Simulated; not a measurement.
# Ta3N: a listed cell, distorted in several ways

Aim: see how energy, forces, stress and gap of Ta3N answer to random distortions, further strains and shifts, other functionals. Nothing is relaxed unless a step says so.

Computed with an electronic-structure code (DFT PBE, scalar-relativistic, plane waves, PAW, unless a step's input says otherwise).

## 1. The starting structure

The structure is trigonal, space group P-3m1 (No. 164). The conventional cell has a = 3.032 Å, b = 3.032 Å, c = 7.524 Å, α = 90.00°, β = 90.00°, γ = 120.00°. Ta (site symmetry -3m) has 12 Ta at 3.01 to 3.03 Å as nearest neighbours. Ta (site symmetry 3m) is surrounded by 3 N at 2.19 Å. N (site symmetry -3m) has 6 Ta at 2.19 Å as nearest neighbours.

As a file:

```xyz
4
Lattice="3.0322 0.0000 0.0000 -1.5161 2.6260 0.0000 0.0000 0.0000 7.5241" Properties=species:S:1:pos:R:3 pbc="T T T"
Ta    0.0000    0.0000    3.7621
Ta    0.0000    1.7507    1.3087
Ta    1.5161    0.8753    6.2155
N     0.0000    0.0000    0.0000
```

The structure comes from the Materials Project (structure only).

## 2. Functional and cell changed: r2SCAN

What differs from the listed cell: strain xx, yy, zz, yz, xz, xy = +0.5, +0.5, +0.5, +0.0, +0.0, +0.0 %.

input.yaml

```yaml
crystal:
  lattice:
    - [3.0479005859, 0.0, 0.0]
    - [-1.523950293, 2.6395593356, 0.0]
    - [0.0, 0.0, 7.5630367883]
  atoms:
    - { symbol: Ta, position: [0.0, 0.0, 0.5] }
    - { symbol: Ta, position: [0.33333333, 0.66666667, 0.17393] }
    - { symbol: Ta, position: [0.66666667, 0.33333333, 0.82607] }
    - { symbol: "N", position: [0.0, 0.0, 0.0] }
basis:
  ecutwfc: 500
kpoints:
  mp_grid: { grid: [15, 15, 6] }
hamiltonian:
  xc: r2scan
scf:
  occupations: { method: gaussian, width: 0.1 }
output:
  forces: true
  stress: true
  eigenvalues: true
  populations: true
```

On the command line:

```bash
dft run input.yaml --threads 1 --pin off --max-ram 1331MiB --backend cpu --events-out ev --progress --plain --runs-dir out
```

The program printed (excerpt; [...] marks lines left out):

```text
Warning: RAYON_NUM_THREADS=1 ignored (pool sized by the plan → 1); use --threads N
[...]
Pseudopotentials: kind: paw
Pseudopotential: Ta, paw, valence charge 13, recommended cutoff 500 eV (meta_gga), Ta.paw
Pseudopotential: N, paw, valence charge 5, recommended cutoff 500 eV (meta_gga), N.paw
Functional definition: r2SCAN
[...]
Crystal: 4 atoms, lattice volume = 60.845 Å³
Basis set: ecut = 500 eV, 1563 PW (Γ), exchange–correlation on 96×96×240 points (64 copies of the dense FFT grid, shifted against one another)
Bands: 27, of which v1, the nominal top of the filled ones, is band 22 counted from 1 (21 counted from 0)
Symmetry: 12 space group operations
Space group: P-3m1 (ITA 164), of the structure as read, at distance tolerance 3.9e-5 Å
k-points: 146 of 1350
[...]
SCF iter   1: F=—  HF=-30219.788014 eV  |F-HF|=—  |Δ(HF+E_count)|=         —  Δρ=1.10e-2  dr2=9.23e-2  dr2_τ=1.68e-1  ethr=1.77e-3  ⟨swp⟩=5.2  Hψ=16769  notcnv=0
[...]
SCF iter   8: F=-30219.883105 eV  HF=-30219.883105 eV  |F-HF|=3.36e-9  |Δ(HF+E_count)|=   9.35e-9  Δρ=4.89e-6  dr2=1.87e-8  dr2_τ=1.44e-9  ethr=2.27e-10  ⟨swp⟩=5.3  Hψ=17385  notcnv=0
[...]
SCF converged after 8 iterations
Free energy (F): -30219.883105 eV
[...]
E sigma→0 (E₀):  -30219.874976 eV
Entropy (-TS):   -0.016259 eV (-4.065 meV/atom)
Fermi energy:    18.486706 eV
[...]
--- Forces (eV/Å), atoms counted from 1 ---
  atom   1  Ta     0.00000000     0.00000000     0.00000000
  atom   2  Ta    -0.00000000    -0.00000000    -0.13403928
  atom   3  Ta     0.00000000     0.00000000     0.13403928
  atom   4  N     -0.00000000     0.00000000     0.00000000
[...]
--- Stress (GPa, compression-positive) ---
       -8.423434       0.000000       0.000000
        0.000000      -8.423434       0.000000
        0.000000       0.000000      -5.975001
  P = ⅓ Tr σ = -7.6073 GPa (-76.073 kbar)
--- Band table (eV; the first three rows and the last of 146) ---
  k-point 0: bands = ["-51.7839", "-51.7580", "-51.1957", "-17.9383", "-17.6638", "-17.3366", "-17.3366", "-17.3105", "-17.3105", "-16.8556", "-16.6841", "-16.6841", "0.4229", "9.7163", "11.3629", "12.8751", "12.8751", "14.7929", "16.8334", "18.0993", "18.0993", "18.2156", "18.8307", [...]
--- Löwdin populations: 4 sites ---
  site symbol       q [e]
     0     Ta     12.7753
     1     Ta     12.5579
     2     Ta     12.5579
     3      N      5.7345
  spilling = 0.008510 (of n_electrons = 44.000000)
```

It took 33 s on 1 thread of an Arm CPU, shared host; peak memory 0.62 GiB.

Per atom:

```
atom  Löwdin electrons
 Ta1             12.78
 Ta2             12.56
 Ta3             12.56
  N4              5.73
```

The Löwdin counts miss 0.37 of the 44 electrons, which the atomic orbitals do not span, so they are no charges.

## 3. A change within the space group

Against the listed cell: strain xx, yy, zz, yz, xz, xy = -2.6, -2.6, +3.4, +0.0, +0.0, +0.0 %; atoms moved by 0.25 Å root mean square, at most 0.35 Å.

input.yaml

```yaml
crystal:
  lattice:
    - [2.9531435863, 0.0, 0.0]
    - [-1.4765717932, 2.5574973668, 0.0]
    - [0.0, 0.0, 7.779355727]
  atoms:
    - { symbol: Ta, position: [0.0, 0.0, 0.5] }
    - { symbol: Ta, position: [0.33333333, 0.66666667, 0.2209192282] }
    - { symbol: Ta, position: [0.66666667, 0.33333333, 0.7790807718] }
    - { symbol: "N", position: [0.0, 0.0, 0.0] }
basis:
  ecutwfc: 420
kpoints:
  mp_grid: { grid: [15, 15, 6] }
hamiltonian:
  xc: pbe
scf:
  occupations: { method: gaussian, width: 0.1 }
output:
  forces: true
  stress: true
  eigenvalues: true
```

On the command line:

```bash
dft run input.yaml --threads 1 --pin off --max-ram 1331MiB --backend cpu --events-out ev --progress --plain --runs-dir out
```

The program printed (excerpt; [...] marks lines left out):

```text
Warning: RAYON_NUM_THREADS=1 ignored (pool sized by the plan → 1); use --threads N
[...]
Pseudopotentials: kind: paw
Pseudopotential: Ta, paw, valence charge 13, recommended cutoff 420 eV (normal), Ta.paw
Pseudopotential: N, paw, valence charge 5, recommended cutoff 420 eV (normal), N.paw
Functional definition: PBE
[...]
Crystal: 4 atoms, lattice volume = 58.755 Å³
Basis set: ecut = 420 eV, 1117 PW (Γ), exchange–correlation on 40×40×108 points (8 copies of the dense FFT grid, shifted against one another)
Bands: 27, of which v1, the nominal top of the filled ones, is band 22 counted from 1 (21 counted from 0)
Symmetry: 12 space group operations
Space group: P-3m1 (ITA 164), of the structure as read, at distance tolerance 3.9e-5 Å
k-points: 146 of 1350
[...]
SCF iter   1: F=—  HF=-30180.232388 eV  |F-HF|=—  |Δ(HF+E_count)|=         —  Δρ=1.24e-2  dr2=3.18e-1  ethr=1.77e-3  ⟨swp⟩=4.9  Hψ=16430  notcnv=0
[...]
SCF iter   7: F=-30180.201041 eV  HF=-30180.201041 eV  |F-HF|=2.30e-9  |Δ(HF+E_count)|=   5.54e-7  Δρ=1.26e-5  dr2=7.84e-8  ethr=2.27e-10  ⟨swp⟩=5.5  Hψ=17372  notcnv=0
[...]
SCF converged after 7 iterations
Free energy (F): -30180.201041 eV
[...]
E sigma→0 (E₀):  -30180.189210 eV
Entropy (-TS):   -0.023663 eV (-5.916 meV/atom)
Fermi energy:    18.886986 eV
[...]
--- Forces (eV/Å), atoms counted from 1 ---
  atom   1  Ta    -0.00000000    -0.00000000     0.00000000
  atom   2  Ta    -0.00000000     0.00000000    -5.86418497
  atom   3  Ta     0.00000000     0.00000000     5.86418497
  atom   4  N      0.00000000     0.00000000     0.00000000
[...]
--- Stress (GPa, compression-positive) ---
       15.534288       0.000000       0.000000
       -0.000000      15.534288      -0.000000
        0.000000       0.000000      -6.456681
  P = ⅓ Tr σ = 8.2040 GPa (82.040 kbar)
--- Band table (eV; the first three rows and the last of 146) ---
[... band rows left out ...]
[...]
```

Run time: 12 s. Hardware: 1 thread of an Arm CPU, shared host; peak memory 0.43 GiB.

## 4. A distortion of lower symmetry

Against the listed cell: strain xx, yy, zz, yz, xz, xy = -6.1, -6.1, +2.9, +0.0, +0.0, +0.0 %; atoms moved by 0.03 Å root mean square, at most 0.05 Å.

input.yaml

```yaml
crystal:
  lattice:
    - [2.8460151128, 0.0, 0.0]
    - [-1.4230075564, 2.4647213873, 0.0]
    - [0.0, 0.0, 7.7392520768]
  atoms:
    - { symbol: Ta, position: [0.0, 0.0, 0.5029911349] }
    - { symbol: Ta, position: [0.33333333, 0.66666667, 0.1678190221] }
    - { symbol: Ta, position: [0.66666667, 0.33333333, 0.8301231516] }
    - { symbol: "N", position: [0.0, 0.0, -0.0009333086] }
basis:
  ecutwfc: 420
kpoints:
  mp_grid: { grid: [15, 15, 6] }
hamiltonian:
  xc: pbe
scf:
  occupations: { method: gaussian, width: 0.1 }
output:
  forces: true
  stress: true
  eigenvalues: true
```

On the command line:

```bash
dft run input.yaml --threads 1 --pin off --max-ram 1331MiB --backend cpu --events-out ev --progress --plain --runs-dir out
```

The program printed (excerpt; [...] marks lines left out):

```text
Warning: RAYON_NUM_THREADS=1 ignored (pool sized by the plan → 1); use --threads N
[...]
Pseudopotentials: kind: paw
Pseudopotential: Ta, paw, valence charge 13, recommended cutoff 420 eV (normal), Ta.paw
Pseudopotential: N, paw, valence charge 5, recommended cutoff 420 eV (normal), N.paw
Functional definition: PBE
[...]
Crystal: 4 atoms, lattice volume = 54.288 Å³
Basis set: ecut = 420 eV, 1057 PW (Γ), exchange–correlation on 40×40×108 points (8 copies of the dense FFT grid, shifted against one another)
Bands: 27, of which v1, the nominal top of the filled ones, is band 22 counted from 1 (21 counted from 0)
Symmetry: 6 space group operations
Space group: P3m1 (ITA 156), of the structure as read, at distance tolerance 3.8e-5 Å
k-points: 146 of 1350 (time reversal used)
[...]
SCF iter   1: F=—  HF=-30181.850530 eV  |F-HF|=—  |Δ(HF+E_count)|=         —  Δρ=7.32e-3  dr2=3.15e-2  ethr=1.77e-3  ⟨swp⟩=5.1  Hψ=16522  notcnv=0
[...]
SCF iter   8: F=-30181.843104 eV  HF=-30181.843104 eV  |F-HF|=6.13e-9  |Δ(HF+E_count)|=   1.31e-8  Δρ=1.99e-6  dr2=7.11e-9  ethr=2.27e-10  ⟨swp⟩=4.1  Hψ=12000  notcnv=0
[...]
SCF converged after 8 iterations
Free energy (F): -30181.843104 eV
[...]
E sigma→0 (E₀):  -30181.833751 eV
Entropy (-TS):   -0.018706 eV (-4.676 meV/atom)
Fermi energy:    20.879634 eV
[...]
--- Forces (eV/Å), atoms counted from 1 ---
  atom   1  Ta    -0.00000000     0.00000000    -0.43181490
  atom   2  Ta     0.00000000     0.00000000     2.53877792
  atom   3  Ta    -0.00000000    -0.00000000    -2.09735990
  atom   4  N     -0.00000000    -0.00000000    -0.00953638
[...]
--- Stress (GPa, compression-positive) ---
       38.213634      -0.000000       0.000000
        0.000000      38.213634       0.000000
        0.000000       0.000000      19.253170
  P = ⅓ Tr σ = 31.8935 GPa (318.935 kbar)
--- Band table (eV; the first three rows and the last of 146) ---
[... band rows left out ...]
[...]
```

It took 22 s on 1 thread of an Arm CPU, shared host; peak memory 0.41 GiB.

Sizes of the forces (eV/Å): Ta1 0.43, Ta2 2.54, Ta3 2.10, N4 0.01.

## 5. A change within a subgroup

What differs from the listed cell: strain xx, yy, zz, yz, xz, xy = -5.5, -0.2, +6.2, -3.0, -5.3, -4.7 %; atoms moved by 0.25 Å root mean square, at most 0.35 Å.

input.yaml

```yaml
crystal:
  lattice:
    - [2.8641781345, -0.1415442158, -0.1598285264]
    - [-1.5546699539, 2.6927636172, 5.6004e-06]
    - [-0.3965972613, -0.2289594889, 7.9870971496]
  atoms:
    - { symbol: Ta, position: [0.0, 0.0, 0.5] }
    - { symbol: Ta, position: [0.4605204862, 0.7302602481, 0.1893435009] }
    - { symbol: Ta, position: [0.5394795138, 0.2697397519, 0.8106564991] }
    - { symbol: "N", position: [0.0, 0.0, 0.0] }
basis:
  ecutwfc: 420
kpoints:
  mp_grid: { grid: [15, 15, 6] }
hamiltonian:
  xc: pbe
scf:
  occupations: { method: gaussian, width: 0.1 }
output:
  forces: true
  stress: true
  eigenvalues: true
```

On the command line:

```bash
dft run input.yaml --threads 1 --pin off --max-ram 1331MiB --backend cpu --events-out ev --progress --plain --runs-dir out
```

The program printed (excerpt; [...] marks lines left out):

```text
Warning: the atoms were moved onto the symmetric positions of the space group found under crystal.symmetry.tolerance 1.0e-5 (fractional; no operation is sought that the atoms, as they stand in a round, miss by more than twice it, and no atom is moved by as much as it), and the run uses [...]
Warning: RAYON_NUM_THREADS=1 ignored (pool sized by the plan → 1); use --threads N
[...]
Pseudopotentials: kind: paw
Pseudopotential: Ta, paw, valence charge 13, recommended cutoff 420 eV (normal), Ta.paw
Pseudopotential: N, paw, valence charge 5, recommended cutoff 420 eV (normal), N.paw
Functional definition: PBE
[...]
Crystal: 4 atoms, lattice volume = 59.616 Å³
Basis set: ecut = 420 eV, 1185 PW (Γ), exchange–correlation on 40×48×108 points (8 copies of the dense FFT grid, shifted against one another)
Bands: 27, of which v1, the nominal top of the filled ones, is band 22 counted from 1 (21 counted from 0)
Symmetry: 4 space group operations
Space group: C2/m (ITA 12), of the structure as read, at distance tolerance 3.9e-5 Å
k-points: 368 of 1350
[...]
SCF iter   1: F=—  HF=-30181.614409 eV  |F-HF|=—  |Δ(HF+E_count)|=         —  Δρ=9.97e-3  dr2=2.68e-1  ethr=1.77e-3  ⟨swp⟩=4.8  Hψ=41622  notcnv=0
[...]
SCF iter   8: F=-30181.592435 eV  HF=-30181.592435 eV  |F-HF|=1.97e-8  |Δ(HF+E_count)|=   1.88e-8  Δρ=2.27e-6  dr2=2.16e-8  ethr=2.27e-10  ⟨swp⟩=6.0  Hψ=33645  notcnv=0
[...]
SCF converged after 8 iterations
Free energy (F): -30181.592435 eV
[...]
E sigma→0 (E₀):  -30181.586602 eV
Entropy (-TS):   -0.011666 eV (-2.917 meV/atom)
Fermi energy:    18.610159 eV
[...]
--- Forces (eV/Å), atoms counted from 1 ---
  atom   1  Ta     0.00000000     0.00000000     0.00000000
  atom   2  Ta    -1.21171083    -0.69958151    -1.82511677
  atom   3  Ta     1.21171083     0.69958151     1.82511677
  atom   4  N     -0.00000000     0.00000000     0.00000000
[...]
--- Stress (GPa, compression-positive) ---
       12.258687      12.968231      -1.310010
       12.968231      -2.715734      -0.756335
       -1.310011      -0.756336      -2.809141
  P = ⅓ Tr σ = 2.2446 GPa (22.446 kbar)
--- Band table (eV; the first three rows and the last of 368) ---
[... band rows left out ...]
[...]
```

Run time: 32 s. Hardware: 1 thread, shared host; peak memory 0.64 GiB.

## 6. A random distortion, cell strained

What differs from the listed cell: strain xx, yy, zz, yz, xz, xy = -1.7, -1.4, -2.3, -0.4, +0.0, +0.2 %; atoms moved by 0.06 Å root mean square, at most 0.08 Å.

input.yaml

```yaml
crystal:
  lattice:
    - [2.9818587475, 0.0065192816, -0.0014251453]
    - [-1.4852835103, 2.5868261751, -0.0096600602]
    - [-0.0035363444, -0.0297203412, 7.3537905383]
  atoms:
    - { symbol: Ta, position: [-0.0136059039, 0.0068621922, 0.5079371229] }
    - { symbol: Ta, position: [0.34819955, 0.6574244167, 0.1726328413] }
    - { symbol: Ta, position: [0.6678308967, 0.3242510168, 0.8232749951] }
    - { symbol: "N", position: [-0.0024245428, 0.0114623743, -0.0038449592] }
basis:
  ecutwfc: 420
kpoints:
  mp_grid: { grid: [14, 14, 6] }
hamiltonian:
  xc: pbe
scf:
  occupations: { method: gaussian, width: 0.1 }
output:
  forces: true
  stress: true
  eigenvalues: true
```

On the command line:

```bash
dft run input.yaml --threads 1 --pin off --max-ram 1331MiB --backend cpu --events-out ev --progress --plain --runs-dir out
```

The program printed (excerpt; [...] marks lines left out):

```text
Warning: RAYON_NUM_THREADS=1 ignored (pool sized by the plan → 1); use --threads N
[...]
Pseudopotentials: kind: paw
Pseudopotential: Ta, paw, valence charge 13, recommended cutoff 420 eV (normal), Ta.paw
Pseudopotential: N, paw, valence charge 5, recommended cutoff 420 eV (normal), N.paw
Functional definition: PBE
[...]
Crystal: 4 atoms, lattice volume = 56.794 Å³
Basis set: ecut = 420 eV, 1057 PW (Γ), exchange–correlation on 40×40×100 points (8 copies of the dense FFT grid, shifted against one another)
Bands: 27, of which v1, the nominal top of the filled ones, is band 22 counted from 1 (21 counted from 0)
Symmetry: 1 space group operations
Space group: P1 (ITA 1), of the structure as read, at distance tolerance 3.8e-5 Å
k-points: 592 of 1176 (time reversal used)
[...]
SCF iter   1: F=—  HF=-30182.371871 eV  |F-HF|=—  |Δ(HF+E_count)|=         —  Δρ=8.98e-3  dr2=1.29e-1  ethr=1.77e-3  ⟨swp⟩=5.0  Hψ=66349  notcnv=0
[...]
SCF iter   7: F=-30182.358586 eV  HF=-30182.358586 eV  |F-HF|=1.55e-8  |Δ(HF+E_count)|=   8.02e-8  Δρ=5.74e-6  dr2=2.51e-8  ethr=2.27e-10  ⟨swp⟩=5.0  Hψ=62614  notcnv=0
[...]
SCF converged after 7 iterations
Free energy (F): -30182.358586 eV
[...]
E sigma→0 (E₀):  -30182.351321 eV
Entropy (-TS):   -0.014530 eV (-3.632 meV/atom)
Fermi energy:    20.021928 eV
[...]
--- Forces (eV/Å), atoms counted from 1 ---
  atom   1  Ta     0.07666367     0.00483582    -1.34211067
  atom   2  Ta    -0.53906412     0.42742196     0.61398108
  atom   3  Ta    -0.41269902     0.34296557     0.39027605
  atom   4  N      0.87509360    -0.77521780     0.33790407
[...]
--- Stress (GPa, compression-positive) ---
       13.911208       0.036430      -0.574405
        0.036430      13.113459       0.009979
       -0.574405       0.009979      16.662763
  P = ⅓ Tr σ = 14.5625 GPa (145.625 kbar)
--- Band table (eV; the first three rows and the last of 592) ---
[... band rows left out ...]
[...]
```

It took 79 s on 1 thread of an Arm CPU, shared host; peak memory 0.87 GiB.

Sizes of the forces (eV/Å): Ta1 1.34, Ta2 0.92, Ta3 0.66, N4 1.22.

(Part 1 of 2 ends here.)
